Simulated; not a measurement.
**H2Br+ (triplet): correlated methods under varied settings**

Aim: run H2Br+ (triplet) at one geometry under a spread of methods and options, and see what each costs and gives.

Program: an electronic-structure code, Gaussian basis. Level of theory: the settings change from run to run. These are calculated values, not measurements.

6 further runs of the same task are left out: 2 that didn't finish, 4 set aside as unsound or not needed. Runs told in other sessions of the task aren't counted.

## 1. What is computed

The geometry is a PBE0/def2-TZVP stationary point (not a proven minimum) of the parent state, kept for this charge and spin. No spin-orbit coupling is included. The filled d shell of Br may be among the frozen orbitals whatever the setting's name suggests.

3 atoms, charge 1, spin multiplicity 3.

Atoms are counted from 1 here; the program's logs count them from 0.

Bond lengths: Br1–H2 1.447 Å, Br1–H3 1.447 Å. Angles: H2–Br1–H3 92.5°.

## 2. NEVPT4(SD)(2,6)/cc-pVDZ

File in.yaml:

```yaml
crystal:
  periodic: [false, false, false]
  atoms:
    - {symbol: Br, position_ang: [0.000000, -0.024617, 0.000000]}
    - {symbol: H, position_ang: [0.000000, 0.975758, -1.045847]}
    - {symbol: H, position_ang: [0.000000, 0.975758, 1.045847]}
basis:
  gaussian: {orbitals: cc-pVDZ}
total_charge: 1
magnetization: {spin_polarized: false, initial_magnetization: 2}
correlation: {method: fic_nevpt4_sd, electrons: valence, active_space: {window: {electrons: 2, orbitals: 6}}}
```

Run with:

```bash
dft run in.yaml --threads 1 --pin off --events-out ev --progress --plain --max-ram 2393MiB
```

The log of the run:

```text
Functional definition: HF
  name "HF"
  cite "Fock, Z. Phys. 61, 126 (1930) doi:10.1007/BF01340294"
  parent pbe
  exchange = exact_x
  correlation = 0
403 factors; integrals over basis functions are off by at most 8.4e-4 eV
mean field evaluation 1: about -70013.0862 eV, gradient 7.5e0 eV
mean field evaluation 2: about -70013.0870 eV, gradient 7.5e0 eV
mean field evaluation 4: about -70013.3490 eV, gradient 4.8e-1 eV
mean field evaluation 8: about -70013.3504 eV, gradient 8.5e-6 eV
mean field evaluation 16: about -70012.3934 eV, gradient 4.5e-6 eV
mean field evaluation 32: about -70013.2339 eV, gradient 1.0e0 eV
mean field -70013.35042103 eV, -2572.9431712196 hartree, gradient 1.5e-6 eV, S^2 2.000000; 6 other end points of the search recorded, 0 dependent functions left out
reference -70013.35042103 eV, -2572.9431712196 hartree; 19, 17 occupied and 18, 20 virtual orbitals, 403 factors
state -70013.43326218 eV, -2572.9462155754 hartree
state -70013.43326218 eV, -2572.9462155754 hartree; corrected -70017.66696658 eV, -2573.1018013427 hartree
Total energy: -70017.66696658 eV, -2573.1018013427 hartree
```

Wall time 3.9 s (1 thread of Arm Neoverse V2, shared host).

From the report: 10 determinants; active occupations 1.00, 1.00, 0.00, 0.00, 0.00, 0.00.

## 3. CCSD(T) on UHF/STO-3G

File in.yaml:

```yaml
crystal:
  periodic: [false, false, false]
  atoms:
    - {symbol: Br, position_ang: [0.000000, -0.024617, 0.000000]}
    - {symbol: H, position_ang: [0.000000, 0.975758, -1.045847]}
    - {symbol: H, position_ang: [0.000000, 0.975758, 1.045847]}
basis:
  gaussian: {orbitals: STO-3G, fitting: {mean_field: def2-universal-jkfit}}
total_charge: 1
magnetization: {spin_polarized: true, initial_magnetization: 2}
correlation: {method: ccsd_t, electrons: valence}
```

Launched as before.

The log of the run (excerpt; [...] marks lines left out):

```text
Functional definition: HF
  name "HF"
  cite "Fock, Z. Phys. 61, 126 (1930) doi:10.1007/BF01340294"
  parent pbe
[...]
302 factors; integrals over basis functions are off by at most 1.8e-2 eV
[...]
mean field -69258.16340403 eV, -2545.1905602288 hartree, gradient 1.4e-6 eV, S^2 2.023643; 8 other end points of the search recorded, 0 dependent functions left out
determinant -69258.16340403 eV, -2545.1905602288 hartree, with singles and doubles -69259.06794422 eV, -2545.2238014676 hartree
determinant -69258.16267496 eV, -2545.1905334360 hartree, with singles and doubles -69259.07583132 eV, -2545.2240913133 hartree
determinant -69256.34379383 eV, -2545.1236907873 hartree, with singles and doubles -69257.40486148 eV, -2545.1626843042 hartree
determinant -69255.95792024 eV, -2545.1095101946 hartree, with singles and doubles -69257.04421509 eV, -2545.1494307938 hartree
determinant -69254.68775601 eV, -2545.0628325199 hartree, with singles and doubles -69256.36369651 eV, -2545.1244221972 hartree
determinant -69258.16340403 eV, -2545.1905602288 hartree, with singles and doubles -69259.07455271 eV, -2545.2240443253 hartree
determinant -69258.16267496 eV, -2545.1905334360 hartree, with singles and doubles -69259.07683924 eV, -2545.2241283535 hartree
9 core orbitals not correlated: weight in the atoms' cores, before any rotation towards them, 1.000 or more for the frozen orbitals, at most 0.000 for the correlated occupied ones
reference -69258.16267496 eV, -2545.1905334360 hartree; 10, 8 occupied and 1, 3 virtual orbitals, 302 factors
second order -0.47795468 eV of doubles, -0.00000000 eV of singles
cycle   1  -0.68276634 eV  change   -2.2e-1 eV  update   5.1e-2
[...]
cycle  10  -0.91418699 eV  change    4.0e-6 eV  update   6.2e-7
perturbative correction -0.00632682 eV, -0.0002325063 hartree
WARN: these amplitudes may be one of several solutions (largest doubles amplitude 0.12, level shift 0.64 eV)
Total energy: -69259.08318876 eV, -2545.2243616944 hartree
```

Run time: 0.57 s. Hardware: 1 thread of Arm Neoverse V2, shared host.

From the report: ⟨S²⟩ of the determinant 2.026 (pure triplet: 2.00); correlation -0.9205 eV; T1 0.008; largest double amplitude 0.12. The report flags that the cluster equations may have other roots.

## 4. MRCISD+Q(relaxed)(2,5)/def2-SVP

File in.yaml:

```yaml
crystal:
  periodic: [false, false, false]
  atoms:
    - {symbol: Br, position_ang: [0.000000, -0.024617, 0.000000]}
    - {symbol: H, position_ang: [0.000000, 0.975758, -1.045847]}
    - {symbol: H, position_ang: [0.000000, 0.975758, 1.045847]}
basis:
  gaussian: {orbitals: def2-SVP}
total_charge: 1
magnetization: {spin_polarized: false, initial_magnetization: 2}
correlation: {method: fic_mrcisd_q_relaxed, electrons: outside_noble_gas, active_space: {window: {electrons: 2, orbitals: 5}}}
accuracy: high
scf: {lower_state_search: off}
```

Launched as before.

The log of the run (excerpt; [...] marks lines left out):

```text
Functional definition: HF
  name "HF"
  cite "Fock, Z. Phys. 61, 126 (1930) doi:10.1007/BF01340294"
  parent pbe
[...]
730 factors; integrals over basis functions are off by at most 4.7e-9 eV
[...]
mean field -70005.62004975 eV, -2572.6590853149 hartree, gradient 5.1e-8 eV, S^2 2.000000; 0 other end points of the search recorded, 0 dependent functions left out
reference -70005.62004975 eV, -2572.6590853149 hartree; 19, 17 occupied and 23, 25 virtual orbitals, 730 factors
state -70005.68012942 eV, -2572.6612932020 hartree
contracted CI cycle   1: correlation 0.00000000 eV, 0.0000000000 hartree, residual 1.61e1 eV
contracted CI cycle   2: correlation -3.74904051 eV, -0.1377746974 hartree, residual 2.63e0 eV
contracted CI cycle   3: correlation -3.86475876 eV, -0.1420272649 hartree, residual 7.13e-1 eV
contracted CI cycle   4: correlation -3.87310168 eV, -0.1423338615 hartree, residual 1.94e-1 eV
[...]
contracted CI cycle   7: correlation -3.87374721 eV, -0.1423575841 hartree, residual 3.21e-3 eV
contracted CI cycle   8: correlation -3.87374737 eV, -0.1423575900 hartree, residual 7.72e-4 eV
contracted CI cycle   9: correlation -3.87374738 eV, -0.1423575904 hartree, residual 2.08e-4 eV
contracted CI cycle  10: correlation -3.87374738 eV, -0.1423575904 hartree, residual 6.19e-5 eV
contracted CI cycle  11: correlation -3.87374738 eV, -0.1423575904 hartree, residual 1.79e-5 eV
contracted CI cycle  12: correlation -3.87374738 eV, -0.1423575904 hartree, residual 4.70e-6 eV
contracted CI cycle  13: correlation -3.87374738 eV, -0.1423575904 hartree, residual 1.18e-6 eV
state -70005.68012942 eV, -2572.6612932020 hartree; corrected -70009.82803262 eV, -2572.8137258328 hartree
WARN: 1 active orbitals are nearly empty or full. The corrections depend on them more than the energy does, and are more stable in an active space without them
Total energy: -70009.82803262 eV, -2572.8137258328 hartree
Checks for a lower state left out: stability, starts, cluster_reference, orbital_swaps, neighbouring_geometries, increment
```

Wall time 3.3 s (1 thread of Arm Neoverse V2, shared host).

From the report: 6 determinants; active occupations 1.00, 1.00, 0.00, 0.00, 0.00. The report marks this result as in doubt.

## 5. CASSCF(2,8)/def2-SVP

Changes to in.yaml since step 4:

```diff
@@ -10,4 +10,3 @@
 magnetization: {spin_polarized: false, initial_magnetization: 2}
-correlation: {method: fic_mrcisd_q_relaxed, electrons: outside_noble_gas, active_space: {window: {electrons: 2, orbitals: 5}}}
-accuracy: high
-scf: {lower_state_search: off}
+hamiltonian: {pseudopotentials: {relativity: none}}
+correlation: {active_space: {window: {electrons: 2, orbitals: 8}}}
```

Same command.

The log of the run:

```text
Functional definition: HF
  name "HF"
  cite "Fock, Z. Phys. 61, 126 (1930) doi:10.1007/BF01340294"
  parent pbe
  exchange = exact_x
  correlation = 0
412 factors; integrals over basis functions are off by at most 7.1e-4 eV
mean field evaluation 1: about -70005.3231 eV, gradient 8.9e0 eV
mean field evaluation 2: about -70005.3395 eV, gradient 8.9e0 eV
mean field evaluation 4: about -70005.6148 eV, gradient 7.8e-1 eV
mean field evaluation 8: about -70005.6200 eV, gradient 8.3e-4 eV
mean field evaluation 16: about -70004.6163 eV, gradient 3.0e-3 eV
mean field evaluation 32: about -70005.4890 eV, gradient 1.0e0 eV
mean field -70005.61999182 eV, -2572.6590831859 hartree, gradient 3.5e-6 eV, S^2 2.000000; 5 other end points of the search recorded, 0 dependent functions left out
reference -70005.61999182 eV, -2572.6590831859 hartree; 19, 17 occupied and 23, 25 virtual orbitals, 412 factors
state -70005.72067023 eV, -2572.6627830491 hartree
Total energy: -70005.72067023 eV, -2572.6627830491 hartree
```

Run time: 8.5 s. Hardware: 1 thread of Arm Neoverse V2, shared host.

From the report: 64 determinants; active occupations 1.00, 1.00, 0.00, 0.00, 0.00, 0.00, 0.00, 0.00.

## 6. MRCISD+Q(4,8)/cc-pVDZ

File in.yaml:

```yaml
crystal:
  periodic: [false, false, false]
  atoms:
    - {symbol: Br, position_ang: [0.000000, -0.024617, 0.000000]}
    - {symbol: H, position_ang: [0.000000, 0.975758, -1.045847]}
    - {symbol: H, position_ang: [0.000000, 0.975758, 1.045847]}
basis:
  gaussian: {orbitals: cc-pVDZ}
total_charge: 1
magnetization: {spin_polarized: false, initial_magnetization: 2}
correlation: {method: fic_mrcisd_q, electrons: outside_noble_gas, active_space: {window: {electrons: 4, orbitals: 8}}}
```

Same command.

The log of the run (excerpt; [...] marks lines left out):

```text
Functional definition: HF
  name "HF"
  cite "Fock, Z. Phys. 61, 126 (1930) doi:10.1007/BF01340294"
  parent pbe
[...]
403 factors; integrals over basis functions are off by at most 8.4e-4 eV
[...]
mean field -70013.35042103 eV, -2572.9431712196 hartree, gradient 1.5e-6 eV, S^2 2.000000; 6 other end points of the search recorded, 0 dependent functions left out
reference -70013.35042103 eV, -2572.9431712196 hartree; 19, 17 occupied and 18, 20 virtual orbitals, 403 factors
state -70014.33689422 eV, -2572.9794234404 hartree
contracted CI cycle   1: correlation 0.00000000 eV, 0.0000000000 hartree, residual 1.35e1 eV
contracted CI cycle   2: correlation -2.77979725 eV, -0.1021556646 hartree, residual 2.54e0 eV
contracted CI cycle   3: correlation -2.89829322 eV, -0.1065103112 hartree, residual 7.40e-1 eV
contracted CI cycle   4: correlation -2.90929821 eV, -0.1069147373 hartree, residual 2.35e-1 eV
contracted CI cycle   5: correlation -2.91042532 eV, -0.1069561578 hartree, residual 8.11e-2 eV
contracted CI cycle   6: correlation -2.91056559 eV, -0.1069613127 hartree, residual 2.96e-2 eV
contracted CI cycle   7: correlation -2.91058183 eV, -0.1069619094 hartree, residual 9.89e-3 eV
contracted CI cycle   8: correlation -2.91058350 eV, -0.1069619709 hartree, residual 3.19e-3 eV
contracted CI cycle   9: correlation -2.91058367 eV, -0.1069619769 hartree, residual 9.25e-4 eV
state -70014.33689422 eV, -2572.9794234404 hartree; corrected -70017.40907206 eV, -2573.0923238937 hartree
Total energy: -70017.40907206 eV, -2573.0923238937 hartree
```

Wall time 5 s (1 thread of Arm Neoverse V2, shared host).

From the report: 198 determinants; active occupations 1.97, 1.00, 1.00, 0.01, 0.01, 0.01, 0.01, 0.00.

## 7. MRCISD+Q(2,6)/cc-pVDZ

Changes to in.yaml since step 6:

```diff
@@ -10,2 +10,4 @@
 magnetization: {spin_polarized: false, initial_magnetization: 2}
-correlation: {method: fic_mrcisd_q, electrons: outside_noble_gas, active_space: {window: {electrons: 4, orbitals: 8}}}
+correlation: {method: fic_mrcisd_q, electrons: valence, active_space: {window: {electrons: 2, orbitals: 6}}}
+accuracy: high
+scf: {lower_state_search: full}
```

Same command.

The log of the run (excerpt; [...] marks lines left out):

```text
Functional definition: HF
  name "HF"
  cite "Fock, Z. Phys. 61, 126 (1930) doi:10.1007/BF01340294"
  parent pbe
[...]
715 factors; integrals over basis functions are off by at most 4.6e-9 eV
[...]
mean field -70013.35047807 eV, -2572.9431733158 hartree, gradient 2.5e-8 eV, S^2 2.000000; 10 other end points of the search recorded, 0 dependent functions left out
reference -70013.35047807 eV, -2572.9431733158 hartree; 19, 17 occupied and 18, 20 virtual orbitals, 715 factors
state -70013.43331908 eV, -2572.9462176666 hartree
contracted CI cycle   1: correlation 0.00000000 eV, 0.0000000000 hartree, residual 1.73e1 eV
contracted CI cycle   2: correlation -3.87504150 eV, -0.1424051486 hartree, residual 2.95e0 eV
contracted CI cycle   3: correlation -4.01114155 eV, -0.1474067332 hartree, residual 7.27e-1 eV
contracted CI cycle   4: correlation -4.01973487 eV, -0.1477225319 hartree, residual 1.93e-1 eV
contracted CI cycle   5: correlation -4.02039381 eV, -0.1477467474 hartree, residual 5.84e-2 eV
contracted CI cycle   6: correlation -4.02045740 eV, -0.1477490845 hartree, residual 1.83e-2 eV
contracted CI cycle   7: correlation -4.02046312 eV, -0.1477492945 hartree, residual 5.49e-3 eV
contracted CI cycle   8: correlation -4.02046360 eV, -0.1477493122 hartree, residual 1.57e-3 eV
contracted CI cycle   9: correlation -4.02046364 eV, -0.1477493136 hartree, residual 4.32e-4 eV
contracted CI cycle  10: correlation -4.02046364 eV, -0.1477493137 hartree, residual 1.09e-4 eV
contracted CI cycle  11: correlation -4.02046364 eV, -0.1477493137 hartree, residual 2.66e-5 eV
contracted CI cycle  12: correlation -4.02046364 eV, -0.1477493137 hartree, residual 6.34e-6 eV
contracted CI cycle  13: correlation -4.02046364 eV, -0.1477493137 hartree, residual 1.54e-6 eV
state -70013.43331908 eV, -2572.9462176666 hartree; corrected -70017.73449848 eV, -2573.1042830941 hartree
Total energy: -70017.73449848 eV, -2573.1042830941 hartree
```

Run time: 7 s. Hardware: 1 thread of Arm Neoverse V2, shared host.

From the report: 10 determinants; active occupations 1.00, 1.00, 0.00, 0.00, 0.00, 0.00.

## 8. BCCD/cc-pVDZ

Changes to in.yaml since step 7:

```diff
@@ -10,4 +10,3 @@
 magnetization: {spin_polarized: false, initial_magnetization: 2}
-correlation: {method: fic_mrcisd_q, electrons: valence, active_space: {window: {electrons: 2, orbitals: 6}}}
-accuracy: high
-scf: {lower_state_search: full}
+hamiltonian: {xc: {name: PBE0}, pseudopotentials: {relativity: scalar}}
+correlation: {method: bccd, electrons: outside_noble_gas}
```

Same command.

The log of the run (excerpt; [...] marks lines left out):

```text
Functional definition: PBE0
  name "PBE0"
  cite "Adamo & Barone, J. Chem. Phys. 110, 6158 (1999) doi:10.1063/1.478522"
  cite "Perdew, Burke & Ernzerhof, Phys. Rev. Lett. 77, 3865 (1996) doi:10.1103/PhysRevLett.77.3865"
  parent pbe
[...]
403 factors; integrals over basis functions are off by at most 8.4e-4 eV
[...]
mean field -70723.99791981 eV, -2599.0589851056 hartree, gradient 4.3e-7 eV, S^2 2.000000; 2 other end points of the search recorded, 0 dependent functions left out
[...]
14 core orbitals not correlated: weight in the atoms' cores, before any rotation towards them, 1.000 or more for the frozen orbitals, at most 0.000 for the correlated occupied ones
reference -70684.09234749 eV, -2597.5924823717 hartree; 5, 3 occupied and 18, 20 virtual orbitals, 403 factors
second order -3.28558434 eV of doubles, -0.18054745 eV of singles
cycle   1  -3.87863023 eV  change   -4.1e-1 eV  update   4.2e-2
[...]
cycle   8  -4.01531294 eV  change   -3.4e-6 eV  update   8.1e-6
Total energy: -70688.10766043 eV, -2597.7400424004 hartree
Relativity: scalar
```

It took 1.8 s on 1 thread of Arm Neoverse V2, shared host.

From the report: correlation -4.0153 eV; largest double amplitude 0.06.

## 9. CCSDT(Q) on UHF/cc-pVDZ

File in.yaml:

```yaml
crystal:
  periodic: [false, false, false]
  atoms:
    - {symbol: Br, position_ang: [0.000000, -0.024617, 0.000000]}
    - {symbol: H, position_ang: [0.000000, 0.975758, -1.045847]}
    - {symbol: H, position_ang: [0.000000, 0.975758, 1.045847]}
basis:
  gaussian: {orbitals: cc-pVDZ}
total_charge: 1
magnetization: {spin_polarized: true, initial_magnetization: 2}
correlation: {method: ccsdt_q, electrons: outside_noble_gas}
accuracy: high
```

The command is unchanged.

The log of the run (excerpt; [...] marks lines left out):

```text
Functional definition: HF
  name "HF"
  cite "Fock, Z. Phys. 61, 126 (1930) doi:10.1007/BF01340294"
  parent pbe
[...]
715 factors; integrals over basis functions are off by at most 4.6e-9 eV
[...]
mean field -70013.54590153 eV, -2572.9503549955 hartree, gradient 1.2e-8 eV, S^2 2.023143; 7 other end points of the search recorded, 0 dependent functions left out
determinant -70013.54590153 eV, -2572.9503549955 hartree, with singles and doubles -70017.31153564 eV, -2573.0887394965 hartree
determinant -70012.56528752 eV, -2572.9143180950 hartree, with singles and doubles -70016.42068945 eV, -2573.0560015026 hartree
determinant -70011.40158238 eV, -2572.8715527199 hartree, with singles and doubles -70015.23245752 eV, -2573.0123347847 hartree
determinant -70010.15698781 eV, -2572.8258147133 hartree, with singles and doubles -70014.05073267 eV, -2572.9689071974 hartree
14 core orbitals not correlated: weight in the atoms' cores, before any rotation towards them, 1.000 or more for the frozen orbitals, at most 0.000 for the correlated occupied ones
reference -70013.54590153 eV, -2572.9503549955 hartree; 5, 3 occupied and 18, 20 virtual orbitals, 715 factors
second order -3.11045698 eV of doubles, -0.00000000 eV of singles
cycle   1  -3.57828034 eV  change   -4.7e-1 eV  update   5.4e-2
[...]
cycle  21  -3.85533797 eV  change   3.0e-11 eV  update  3.8e-10
perturbative correction -0.00366604 eV, -0.0001347245 hartree
Total energy: -70017.40490555 eV, -2573.0921707772 hartree
```

It took 5.5 s on 1 thread of Arm Neoverse V2, shared host.

From the report: ⟨S²⟩ of the determinant 2.023 (pure triplet: 2.00); correlation -3.8590 eV; T1 0.014; largest double amplitude 0.06.

## 10. HF (ROHF)/6-31G*

File in.yaml:

```yaml
crystal:
  periodic: [false, false, false]
  atoms:
    - {symbol: Br, position_ang: [0.000000, -0.024617, 0.000000]}
    - {symbol: H, position_ang: [0.000000, 0.975758, -1.045847]}
    - {symbol: H, position_ang: [0.000000, 0.975758, 1.045847]}
basis:
  gaussian: {orbitals: "6-31G*"}
total_charge: 1
magnetization: {spin_polarized: false, initial_magnetization: 2}
hamiltonian: {xc: hf}
scf: {lower_state_search: off}
output: {forces: true, orbitals: {seedname: orbitals}}
```

Launched as before.

The log of the run (excerpt; [...] marks lines left out):

```text
Functional definition: HF
  name "HF"
  cite "Fock, Z. Phys. 61, 126 (1930) doi:10.1007/BF01340294"
  parent pbe
[...]
395 factors; integrals over basis functions are off by at most 6.5e-4 eV
[...]
mean field -70005.63677877 eV, -2572.6597000948 hartree, gradient 8.4e-7 eV, S^2 2.000000; 0 other end points of the search recorded, 0 dependent functions left out
[...]
reference -70005.63677877 eV, -2572.6597000948 hartree; 19, 17 occupied and 20, 22 virtual orbitals, 395 factors
Total energy: -70005.63677877 eV, -2572.6597000948 hartree
Atom 0 at     0.000000    -0.024617     0.000000 Å, force     0.000000    -6.152654     0.000000 eV/Å
Atom 1 at     0.000000     0.975758    -1.045847 Å, force    -0.000000     3.076327    -1.152247 eV/Å
Atom 2 at     0.000000     0.975758     1.045847 Å, force     0.000000     3.076327     1.152247 eV/Å
Dipole moment:     0.000000     0.238660     0.000000 e Å
Checks for a lower state left out: stability, starts, cluster_reference, orbital_swaps, neighbouring_geometries, increment
```

Run time: 0.42 s. Hardware: 1 thread of Arm Neoverse V2, shared host.

## 11. The runs in one table

Where basis and cores are those of an earlier UCCSDT(Q)/cc-pVDZ run (-70017.4049 eV), and the records show the same count of frozen orbitals and kind of state, the miss against it is given; a blank cell means that this couldn't be shown. † marks a result that the program doubts.

| level | correlated | functions | energy (eV) | from UCCSDT(Q) (meV) | time |
| --- | --- | --- | --- | --- | --- |
| NEVPT4(SD)(2,6)/cc-pVDZ | valence | 37 | -70017.6670 |  | 3.9 s |
| CCSD(T) on UHF/STO-3G † | valence | 20 | -69259.0832 |  | 0.57 s |
| MRCISD+Q(relaxed)(2,5)/def2-SVP † | outside noble gas | 42 | -70009.8280 |  | 3.3 s |
| CASSCF(2,8)/def2-SVP |  | 42 | -70005.7207 |  | 8.5 s |
| MRCISD+Q(4,8)/cc-pVDZ | outside noble gas | 37 | -70017.4091 | -4.2 | 5 s |
| MRCISD+Q(2,6)/cc-pVDZ | valence | 37 | -70017.7345 |  | 7 s |
| BCCD/cc-pVDZ (on PBE0 orbitals, relativity set) | outside noble gas | 37 | -70688.1077 |  | 1.8 s |
| CCSDT(Q) on UHF/cc-pVDZ | outside noble gas | 37 | -70017.4049 | 0.0 | 5.5 s |
| HF (ROHF)/6-31G* |  | 39 | -70005.6368 |  | 0.42 s |

## 12. What came out

```
quantity                        value
    runs                            9
quickest     HF (ROHF)/6-31G*, 0.42 s
 slowest  CASSCF(2,8)/def2-SVP, 8.5 s
```

Total energies in different bases, with other cores or another treatment of relativity can't be set against each other. «valence» and «outside noble gas» are the program's key words; the logs give how many orbitals each freezes, and for Ga to Kr the 3d shell needn't follow the word's plain sense. CASSCF(2,8)/def2-SVP took 20 times as long as HF (ROHF)/6-31G*; the jobs differ in more than the method. Among the correlated runs with a miss given, it spans -4 to -0 meV.
